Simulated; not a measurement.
# Li3Al: further runs on a relaxed guess, part 2 of 4

Aim: for this structure of Li3Al, see whether it has a gap, which orbitals make up the states near it and how charge is shared, tighten the relaxation, compute its phonons and get its elastic tensor.

DFT PBE, scalar-relativistic, plane waves, PAW. The steps go on from the part before.

**3. Relaxing to 0.001 eV/Å, on the response runs' mesh and smearing**

Input file input.yaml:

```yaml
crystal:
  lattice:
    - [2.9011295045, 0.0, 0.0]
    - [-1.4505647522, 2.5124518505, 0.0]
    - [0.0, 0.0, 9.7155975935]
  atoms:
    - { symbol: Li, position: [0.0, 0.0, 0.5] }
    - { symbol: Li, position: [0.6666666667, 0.3333333333, 0.2368381261] }
    - { symbol: Li, position: [0.6666666667, 0.3333333333, 0.7631618739] }
    - { symbol: Al, position: [0.0, 0.0, 0.0] }
basis:
  ecutwfc: 420
kpoints:
  mp_grid: { grid: [18, 18, 6] }
hamiltonian:
  xc: pbe
scf:
  occupations: { method: fermi_dirac, width: 0.15 }
output:
  forces: true
  stress: true
  eigenvalues: true
relax:
  adjacent_minimum: "off"
  f_tol: 0.001
  max_steps: 60
  cell: { stress_tol: 0.01 }
```

Launch:

```sh
$ dft run input.yaml --threads 1 --pin off --max-ram 2560MiB --backend cpu --events-out ev --progress --plain --runs-dir out
```

What it wrote:

```text
Warning: RAYON_NUM_THREADS=1 ignored (pool sized by the plan → 1); use --threads N
Engine: dft, x86_64-unknown-linux-gnu
Pseudopotentials: kind: paw
Pseudopotential: Li, paw, valence charge 3, recommended cutoff 420 eV (normal), Li.paw
Pseudopotential: Al, paw, valence charge 3, recommended cutoff 420 eV (normal), Al.paw
Functional definition: PBE
  parameter kappa = 0.804
  parameter beta = 0.06672455060314922
  exchange = pbe_x(kappa = kappa, mu = beta*pi^2/3)
  correlation = pbe_c(beta = beta)
Crystal: 4 atoms, lattice volume = 70.816 Å³
Basis set: ecut = 420 eV, 1377 PW (Γ), exchange–correlation on 40×40×144 points (8 copies of the dense FFT grid, shifted against one another)
Bands: 10, of which v1, the nominal top of the filled ones, is band 6 counted from 1 (5 counted from 0)
Symmetry: 12 space group operations
Space group: P-6m2 (ITA 187), of the structure as read, at distance tolerance 4.1e-5 Å
k-points: 148 of 1944 (time reversal used)
Non-local potential: Li, projectors of the file, l = 0: 3, l = 1: 2, l = 2: 1
Non-local potential: Al, projectors of the file, l = 0: 2, l = 1: 2, l = 2: 1
PAW form: soft (Blöchl's): semilocal exchange-correlation on the pseudo side does not see the compensation charge
PAW one-centre angular grid: Li, 110 points (default); XC on 64 Gauss nodes
PAW one-centre angular grid: Al, 110 points (default); XC on 64 Gauss nodes
Initial density: superposition of atomic densities (neutral atoms: chi_scale 0, normalization atom), corrected by the library's trained network
Initial wavefunctions: pseudopotential atomic-orbital guess
Functional: x = pbe(κ = 0.804, μ = 0.2195149727645171), c = pbe(β = 0.06672455060314922)
SCF iter   1: F=—  HF=-1151.813252 eV  |F-HF|=—  |Δ(HF+E_count)|=         —  Δρ=2.43e-3  dr2=5.34e-2  ethr=1.77e-3  ⟨swp⟩=5.1  Hψ=9242  notcnv=0
preconditioner: auto → none  [metal: Δε(μ)=0.003 eV  Ē_g=5.643 eV  σ=0.150 eV  W_gap=0.00  n_scr=6 (ndim 8)  ℏωp=10.8 eV  f_vac=0.000  D(μ)=1.53/eV (n_scr^D=6)  sad-step TF]
SCF iter   2: F=—  HF=-1151.809140 eV  |F-HF|=—  |Δ(HF+E_count)|=   4.11e-3  Δρ=1.37e-3  dr2=1.44e-2  ethr=4.45e-4  ⟨swp⟩=1.0  Hψ=2664  notcnv=0
SCF iter   3: F=—  HF=-1151.807874 eV  |F-HF|=—  |Δ(HF+E_count)|=   1.27e-3  Δρ=5.72e-4  dr2=4.59e-3  ethr=1.20e-4  ⟨swp⟩=1.0  Hψ=1484  notcnv=0
SCF iter   4: F=—  HF=-1151.807446 eV  |F-HF|=—  |Δ(HF+E_count)|=   4.29e-4  Δρ=1.37e-4  dr2=6.43e-5  ethr=3.83e-5  ⟨swp⟩=1.0  Hψ=1480  notcnv=0
SCF iter   5: F=—  HF=-1151.807410 eV  |F-HF|=—  |Δ(HF+E_count)|=   3.52e-5  Δρ=5.27e-5  dr2=2.42e-5  ethr=5.36e-7  ⟨swp⟩=1.1  Hψ=1497  notcnv=0
SCF iter   6: F=—  HF=-1151.807408 eV  |F-HF|=—  |Δ(HF+E_count)|=   2.81e-6  Δρ=6.99e-6  dr2=1.15e-7  ethr=2.02e-7  ⟨swp⟩=1.0  Hψ=1484  notcnv=0
SCF iter   7: F=-1151.807408 eV  HF=-1151.807408 eV  |F-HF|=2.64e-10  |Δ(HF+E_count)|=   2.10e-9  Δρ=1.22e-6  dr2=1.04e-9  ethr=8.33e-10  ⟨swp⟩=3.7  Hψ=4113  notcnv=0
the search or the solves at the SCF's close seem to have found levels that the self-consistency loop had missed (the run counts 1). By its estimate they hold under 1e-12 electrons; where the run keeps them, the occupations were computed again with them
SCF 1 converged in 7 iterations: F = -1151.807408 eV  dr2 = 1.04e-9
relax step   1: F+E_penalty+E_count = -1151.80740750 eV  Δ(F+E_penalty+E_count) = +0.000e0 eV  max|allowed force component| = 9.209e-4 eV/Å  Δτ_max = 0.0000 Å  P = +0.109 GPa  Ω = 70.816 Å³  (7 SCF iters, dr2 threshold 1.00e-7 eV, accepted)
Crystal: 4 atoms, lattice volume = 71.086 Å³
Basis set: ecut = 420 eV, 1389 PW (Γ), exchange–correlation on 40×40×144 points (8 copies of the dense FFT grid, shifted against one another)
Initial density: handed on by an earlier stage of this run
Initial wavefunctions: those handed on with the density
iter 1 solved again at ethr=1.19e-6 eV; its pass at ethr=3.10e-3 eV (dr2=1.43e-4 eV) is discarded
SCF iter   1: F=—  HF=-1151.807543 eV  |F-HF|=—  |Δ(HF+E_count)|=         —  Δρ=1.15e-4  dr2=1.43e-4  ethr=1.19e-6  ⟨swp⟩=1.1  Hψ=9717  notcnv=0
preconditioner: auto → none  [metal: Δε(μ)=0.041 eV  Ē_g=5.658 eV  σ=0.150 eV  W_gap=0.07  n_scr=6 (ndim 8)  ℏωp=10.8 eV  f_vac=0.000  D(μ)=1.55/eV (n_scr^D=6)]
SCF iter   2: F=—  HF=-1151.807737 eV  |F-HF|=—  |Δ(HF+E_count)|=   1.94e-4  Δρ=3.87e-4  dr2=2.21e-3  ethr=1.19e-6  ⟨swp⟩=1.9  Hψ=1851  notcnv=0  recentre
SCF iter   3: F=—  HF=-1151.807529 eV  |F-HF|=—  |Δ(HF+E_count)|=   2.08e-4  Δρ=3.64e-5  dr2=1.40e-6  ethr=1.19e-6  ⟨swp⟩=1.8  Hψ=1736  notcnv=0
SCF iter   4: F=—  HF=-1151.807507 eV  |F-HF|=—  |Δ(HF+E_count)|=   2.21e-5  Δρ=7.07e-6  dr2=1.52e-7  ethr=1.17e-8  ⟨swp⟩=2.5  Hψ=1984  notcnv=0
SCF iter   5: F=-1151.807507 eV  HF=-1151.807507 eV  |F-HF|=1.70e-9  |Δ(HF+E_count)|=   4.46e-8  Δρ=2.16e-6  dr2=4.45e-9  ethr=4.43e-10  ⟨swp⟩=4.2  Hψ=4809  notcnv=0
SCF 2 converged in 5 iterations: F = -1151.807507 eV  dr2 = 4.45e-9
relax step   2: F+E_penalty+E_count = -1151.80750669 eV  Δ(F+E_penalty+E_count) = -9.919e-5 eV  max|allowed force component| = 1.297e-3 eV/Å  Δτ_max = 0.0002 Å  P = +0.007 GPa  Ω = 71.086 Å³  energy of the carried Pulay correction = -2.610e-5 eV  (5 SCF iters, dr2 threshold 5.32e-8 eV, accepted)
Crystal: 4 atoms, lattice volume = 71.118 Å³
iter 1 solved again at ethr=6.51e-7 eV; its pass at ethr=3.10e-3 eV (dr2=7.81e-5 eV) is discarded
SCF iter   1: F=—  HF=-1151.807532 eV  |F-HF|=—  |Δ(HF+E_count)|=         —  Δρ=7.53e-5  dr2=7.81e-5  ethr=6.51e-7  ⟨swp⟩=1.0  Hψ=9689  notcnv=0
preconditioner: auto → none  [metal: Δε(μ)=0.041 eV  Ē_g=5.656 eV  σ=0.150 eV  W_gap=0.07  n_scr=6 (ndim 8)  ℏωp=10.8 eV  f_vac=0.000  D(μ)=1.55/eV (n_scr^D=6)]
SCF iter   2: F=—  HF=-1151.807622 eV  |F-HF|=—  |Δ(HF+E_count)|=   8.95e-5  Δρ=2.89e-4  dr2=1.23e-3  ethr=6.51e-7  ⟨swp⟩=2.0  Hψ=1824  notcnv=0
SCF iter   3: F=—  HF=-1151.807506 eV  |F-HF|=—  |Δ(HF+E_count)|=   1.16e-4  Δρ=6.95e-6  dr2=5.55e-8  ethr=6.51e-7  ⟨swp⟩=1.8  Hψ=1727  notcnv=0
SCF iter   4: F=—  HF=-1151.807505 eV  |F-HF|=—  |Δ(HF+E_count)|=   9.70e-7  Δρ=1.98e-6  dr2=1.03e-8  ethr=4.63e-10  ⟨swp⟩=2.1  Hψ=1942  notcnv=0
SCF iter   5: F=—  HF=-1151.807505 eV  |F-HF|=—  |Δ(HF+E_count)|=   2.23e-9  Δρ=5.47e-7  dr2=4.09e-10  ethr=8.56e-11  ⟨swp⟩=1.5  Hψ=1646  notcnv=0
SCF iter   6: F=-1151.807505 eV  HF=-1151.807505 eV  |F-HF|=7.96e-12  |Δ(HF+E_count)|=  2.75e-11  Δρ=2.59e-7  dr2=4.21e-11  ethr=1.00e-12  ⟨swp⟩=3.8  Hψ=4269  notcnv=0
SCF 3 converged in 6 iterations: F = -1151.807505 eV  dr2 = 4.21e-11
relax step   3: F+E_penalty+E_count = -1151.80750461 eV  Δ(F+E_penalty+E_count) = +2.074e-6 eV  max|allowed force component| = 1.151e-3 eV/Å  Δτ_max = 0.0012 Å  P = +0.001 GPa  Ω = 71.118 Å³  energy of the carried Pulay correction = -2.916e-5 eV  (6 SCF iters, dr2 threshold 1.05e-10 eV, accepted)
Crystal: 4 atoms, lattice volume = 71.114 Å³
iter 1 solved again at ethr=9.33e-8 eV; its pass at ethr=3.10e-3 eV (dr2=1.12e-5 eV) is discarded
SCF iter   1: F=—  HF=-1151.807526 eV  |F-HF|=—  |Δ(HF+E_count)|=         —  Δρ=2.91e-5  dr2=1.12e-5  ethr=9.33e-8  ⟨swp⟩=1.0  Hψ=9689  notcnv=0
preconditioner: auto → none  [metal: Δε(μ)=0.038 eV  Ē_g=5.655 eV  σ=0.150 eV  W_gap=0.06  n_scr=6 (ndim 8)  ℏωp=10.8 eV  f_vac=0.000  D(μ)=1.55/eV (n_scr^D=6)]
SCF iter   2: F=—  HF=-1151.807522 eV  |F-HF|=—  |Δ(HF+E_count)|=   4.11e-6  Δρ=1.09e-4  dr2=1.76e-4  ethr=9.33e-8  ⟨swp⟩=1.9  Hψ=1830  notcnv=0
SCF iter   3: F=—  HF=-1151.807506 eV  |F-HF|=—  |Δ(HF+E_count)|=   1.61e-5  Δρ=2.22e-6  dr2=1.15e-8  ethr=9.33e-8  ⟨swp⟩=1.8  Hψ=1728  notcnv=0
SCF iter   4: F=—  HF=-1151.807506 eV  |F-HF|=—  |Δ(HF+E_count)|=   4.35e-7  Δρ=4.77e-7  dr2=3.34e-10  ethr=9.61e-11  ⟨swp⟩=1.9  Hψ=1782  notcnv=0
SCF iter   5: F=-1151.807506 eV  HF=-1151.807506 eV  |F-HF|=3.50e-11  |Δ(HF+E_count)|=  3.39e-11  Δρ=2.14e-7  dr2=6.40e-11  ethr=1.00e-12  ⟨swp⟩=4.0  Hψ=4436  notcnv=0
SCF 4 converged in 5 iterations: F = -1151.807506 eV  dr2 = 6.40e-11
relax step   4: F+E_penalty+E_count = -1151.80750558 eV  Δ(F+E_penalty+E_count) = -9.660e-7 eV  max|allowed force component| = 4.501e-6 eV/Å  Δτ_max = 0.0005 Å  P = +0.000 GPa  Ω = 71.114 Å³  energy of the carried Pulay correction = -2.877e-5 eV  (5 SCF iters, dr2 threshold 8.29e-11 eV, accepted)
Initial wavefunctions: pseudopotential atomic-orbital guess (no wavefunctions were taken with the density)
iter 1 solved again at ethr=2.33e-7 eV; its pass at ethr=3.10e-3 eV (dr2=2.79e-5 eV) is discarded
SCF iter   1: F=—  HF=-1151.807553 eV  |F-HF|=—  |Δ(HF+E_count)|=         —  Δρ=1.86e-5  dr2=8.13e-9  ethr=2.33e-7  ⟨swp⟩=3.0  Hψ=13222  notcnv=0
eigensolver tolerance schedule: the retry pair's looser diagonalisation over-reported the residual by 3435.78 of it (diagonalisation noise at 0.35 of the residual, at the tolerance the schedule requests for it); recorded, not acted on — ethr = c·dr2/N_el stays at c = 1.0e-1
preconditioner: auto → none  [metal: Δε(μ)=0.039 eV  Ē_g=5.656 eV  σ=0.150 eV  W_gap=0.06  n_scr=6 (ndim 8)  ℏωp=10.8 eV  f_vac=0.000  D(μ)=1.55/eV (n_scr^D=6)]
SCF iter   2: F=—  HF=-1151.807534 eV  |F-HF|=—  |Δ(HF+E_count)|=   1.90e-5  Δρ=9.37e-6  dr2=2.01e-8  ethr=6.77e-11  ⟨swp⟩=2.1  Hψ=2531  notcnv=0
SCF iter   3: F=—  HF=-1151.807534 eV  |F-HF|=—  |Δ(HF+E_count)|=   1.42e-7  Δρ=7.04e-6  dr2=5.11e-8  ethr=6.77e-11  ⟨swp⟩=1.8  Hψ=1708  notcnv=0  recentre
SCF iter   4: F=—  HF=-1151.807534 eV  |F-HF|=—  |Δ(HF+E_count)|=   9.34e-8  Δρ=4.21e-6  dr2=8.68e-10  ethr=6.77e-11  ⟨swp⟩=1.6  Hψ=1615  notcnv=0
SCF iter   5: F=—  HF=-1151.807534 eV  |F-HF|=—  |Δ(HF+E_count)|=   6.03e-8  Δρ=3.89e-7  dr2=1.23e-11  ethr=7.23e-12  ⟨swp⟩=2.1  Hψ=1919  notcnv=0
SCF iter   6: F=-1151.807534 eV  HF=-1151.807534 eV  |F-HF|=2.05e-12  |Δ(HF+E_count)|=  4.75e-10  Δρ=6.08e-8  dr2=1.40e-12  ethr=1.00e-12  ⟨swp⟩=3.4  Hψ=5538  notcnv=0
SCF 5 converged in 6 iterations: F = -1151.807534 eV  dr2 = 1.40e-12
relax step   5: F+E_penalty+E_count = -1151.80753386 eV  Δ(F+E_penalty+E_count) = -2.828e-5 eV  max|allowed force component| = 1.219e-6 eV/Å  Δτ_max = 0.0000 Å  P = +0.000 GPa  Ω = 71.114 Å³  stress off target by 6.68e-4 GPa  SCF on the basis re-selected at this cell (its energy is not comparable with the rows above)  (6 SCF iters)
basis re-selected at this cell: Δ(F+E_penalty+E_count) = -2.828e-5 eV, ΔP = +0.000 GPa vs the last step (what re-selecting the basis moved, of the pressure what is left beyond the Pulay correction that the steps carried, after the strain that the cell walked since its last selection, with what the two solves' SCF thresholds leave and, on support functions, any second-order correction that the steps lacked; it is no measure of the basis error at this ecutwfc). This SCF's stress stands 6.68e-4 GPa from its target on what of the cell is left free (relax.cell.stress_tol is 1.00e-2 GPa) and its largest allowed force component is 1.22e-6 eV/Å (relax.f_tol is 1.00e-3 eV/Å): within both
SCF converged after 6 iterations
Free energy (F): -1151.807534 eV
Harris-Foulkes:  -1151.807534 eV  (|F-HF|=2.05e-12)
Internal energy: -1151.690406 eV  (E = F + TS)
E sigma→0 (E₀):  -1151.748970 eV
Entropy (-TS):   -0.117128 eV (-29.282 meV/atom)
Fermi energy:    2.757352 eV
--- Per-component energies (eV) ---
  E_band       = -259.957606
  E_kinetic    = 86.187889
  E_local      = -378.670405  (includes V_loc(G=0)·N_el)
  E_nonlocal   = -89.059235
  E_hartree    = 115.533709
  E_xc         = -69.946283
  E_vxc        = -67.846749  (∫ρ·V_xc dr)
  E_paw        = -530.389372  (= ΣΔE_a)
  E_vpaw       = -41.636560  (= ΣTr[D̂ρ^β])
  E_aug_tail   = 0.000037  (compensation charges beyond the density's cutoff)
  E_ewald      = -285.346746
  E_smearing   = -0.117128  (= −TS)
  E_closure    = 0.000000  (closes the sum)
  Σ components = -1151.807534   (vs F -1151.807534, Δ=0.00e0)
--- Forces (eV/Å), atoms counted from 1 ---
  atom   1  Li     0.00000000    -0.00000000    -0.00000000
  atom   2  Li    -0.00000000     0.00000000     0.00000122
  atom   3  Li    -0.00000000     0.00000000    -0.00000122
  atom   4  Al    -0.00000000     0.00000000     0.00000000
  max |Σ_I F_I| component: 1.39e-17 eV/Å
--- Stress (GPa, compression-positive) ---
        0.000381       0.000000       0.000000
        0.000000       0.000381      -0.000000
        0.000000      -0.000000       0.000668
  P = ⅓ Tr σ = 0.0005 GPa (0.005 kbar)
--- Band table (eV; the first three rows and the last of 148) ---
  k-point 0: bands = ["-43.6531", "-43.3090", "-43.3089", "-5.5826", "-0.7892", "-0.3753", "1.8009", "4.5671", "9.6144", "10.4045"]
  k-point 1: bands = ["-43.6531", "-43.3090", "-43.3089", "-5.5826", "-0.8800", "-0.2089", "1.6215", "4.8313", "8.7223", "11.3699"]
  k-point 2: bands = ["-43.6531", "-43.3090", "-43.3089", "-5.5824", "-0.9896", "0.1078", "1.2421", "5.4614", "7.6458", "12.6573"]
  k-point 147: bands = ["-43.6290", "-43.2844", "-43.2844", "1.7148", "1.7216", "1.9551", "4.3257", "4.5881", "5.3242", "6.8122"]
--- Relaxed structure (4 steps of the walk, 4 accepted, 1 SCFs on fresh bases) ---
  F+E_penalty+E_count = -1151.80753386 eV   max|allowed force component| = 1.219e-6 eV/Å   (the final SCF, on the basis selected at the relaxed cell)
  cell:  # Å, volume = 71.1135 Å³
    - [2.9067982665997674, -2.8923907941177577e-11, 1.2033271194402713e-30]
    - [-1.4533991332748348, 2.517361142566432, -1.0391533827244568e-19]
    - [3.135744172432128e-32, -4.018383915407471e-19, 9.718330096980084]
  atoms:
    - { symbol: Li, position: [-2.7755575615628914e-17, 3.322229154067982e-33, 0.49999999999999994] }
    - { symbol: Li, position: [0.6666666666666665, 0.3333333333333332, 0.23674578770228805] }
    - { symbol: Li, position: [0.6666666666666665, 0.3333333333333332, 0.763254212297712] }
    - { symbol: Al, position: [-2.7755575615628904e-17, 1.190703854654247e-32, -2.092387065074353e-21] }
```

It took 2 min on 1 thread of Intel Xeon at 2.50GHz (Skylake/Cascade Lake), shared host; peak memory 0.47 GiB.

The steps of the relaxation:

```
step  energy from step 1 (eV/cell)  largest force component (eV/Å)  pressure (GPa)  volume (Å³)
   1                        0.0000                          0.0009            0.11        70.82
   2                       -0.0001                          0.0013            0.01        71.09
   3                       -0.0001                          0.0012            0.00        71.12
   4                       -0.0001                          0.0000            0.00        71.11
   5                       -0.0001                          0.0000            0.00        71.11
```

Step 1 is the start. Step 5 repeats the geometry before it on a plane-wave basis chosen anew for that cell, so its energy need not be comparable with the rows above.

|  | before | after | change |
| --- | --- | --- | --- |
| a (Å) | 2.901 | 2.907 | +0.2 % |
| b (Å) | 2.901 | 2.907 | +0.2 % |
| c (Å) | 9.716 | 9.718 | 0.0 % |
| volume (Å³/atom) | 17.70 | 17.78 | +0.4 % |
| shortest distance (Å) | 2.846 | 2.848 | +0.1 % |
| space group (0.01 Å) | P-6m2 | P-6m2 | same |

Forces and stress were held to the start's 12 operations: a distortion of lower symmetry was not tested.

(Part 2 of 4 ends here.)
